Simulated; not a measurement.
Program: an electronic-structure code.

input.yaml

```yaml
crystal:
  lattice:
    - [5.71184, 0.0, 0.0]
    - [-2.85592, 4.946599, 0.0]
    - [0.0, 0.0, 20.007225]
  atoms:
    - { symbol: W, position: [0.0, 0.0, 0.0499819] }
    - { symbol: C, position: [0.3333333, 0.1666667, 0.1200289] }
    - { symbol: W, position: [0.0067889, -0.00678707, 0.19304437] }
    - { symbol: C, position: [0.37898127, 0.17717705, 0.26234488] }
    - { symbol: W, position: [0.02582426, -0.01131836, 0.33632263] }
    - { symbol: C, position: [0.31113579, 0.17405915, 0.39366031] }
    - { symbol: W, position: [0.0, 0.5, 0.0499819] }
    - { symbol: C, position: [0.3333333, 0.6666667, 0.1200289] }
    - { symbol: W, position: [-0.00057622, 0.49152761, 0.19560479] }
    - { symbol: C, position: [0.33906355, 0.66569894, 0.25830725] }
    - { symbol: W, position: [0.04653518, 0.51471235, 0.33571166] }
    - { symbol: C, position: [0.35936501, 0.70789176, 0.40744039] }
    - { symbol: W, position: [0.5, 0.0, 0.0499819] }
    - { symbol: C, position: [0.8333333, 0.1666667, 0.1200289] }
    - { symbol: W, position: [0.50786051, 0.0122856, 0.19094947] }
    - { symbol: C, position: [0.874383, 0.18098467, 0.26612748] }
    - { symbol: W, position: [0.53118158, 0.01902228, 0.33858488] }
    - { symbol: C, position: [0.72259741, 0.36021911, 0.40172684] }
    - { symbol: W, position: [0.5, 0.5, 0.0499819] }
    - { symbol: C, position: [0.8333333, 0.6666667, 0.1200289] }
    - { symbol: W, position: [0.50161627, 0.51223029, 0.19019699] }
    - { symbol: C, position: [0.86015606, 0.67516107, 0.2604146] }
    - { symbol: W, position: [0.52309609, 0.49908957, 0.33460945] }
    - { symbol: C, position: [0.82265477, 0.60613901, 0.41323529] }
    - { symbol: Cl, position: [0.27603694, 0.69693479, 0.49291575] }
    - { symbol: H, position: [0.94230246, 0.72010713, 0.46014639] }
basis:
  ecutwfc: 420.0
kpoints:
  mp_grid: { grid: [3, 3, 1] }
hamiltonian:
  xc: lda
  pseudopotentials: { kind: paw, paw: { folder: soft_1 } }
scf:
  occupations: { method: fermi_dirac, width: 0.05 }
  lower_state_search: "off"
  max_iter: 82
md:
  timestep: 0.5
  n_steps: 25
  ensemble: nvt_langevin
  temperature: 2400.0
  initial_velocities: maxwell_boltzmann
  seed: 812230
  constraints: [{ sites: [0, 1, 6, 7, 12, 13, 18, 19] }]
  temperature_schedule: [{ n_steps: 500, end_temperature: 100.0 }]
```

Launched with:

```bash
$ dft run input.yaml --threads 4 --pin off --max-ram 10240MiB --backend cpu --events-out ev --progress --plain --runs-dir out
```

Question: Does this input run?

Answer: The input was rejected before any iteration.

```
Error: invalid value for `md.temperature_schedule`: takes 500 steps (the sum of its n_steps), more than the run's md.n_steps: 25 — raise that, or shorten the schedule
```

Cost: the LDA dynamics run behind this (26 atoms in its input) lasted 0.13 s of wall time on 4 threads of Arm Neoverse V1, with a peak memory of 0.1 GiB. The host was shared, so the time is rough. The program was a development build.
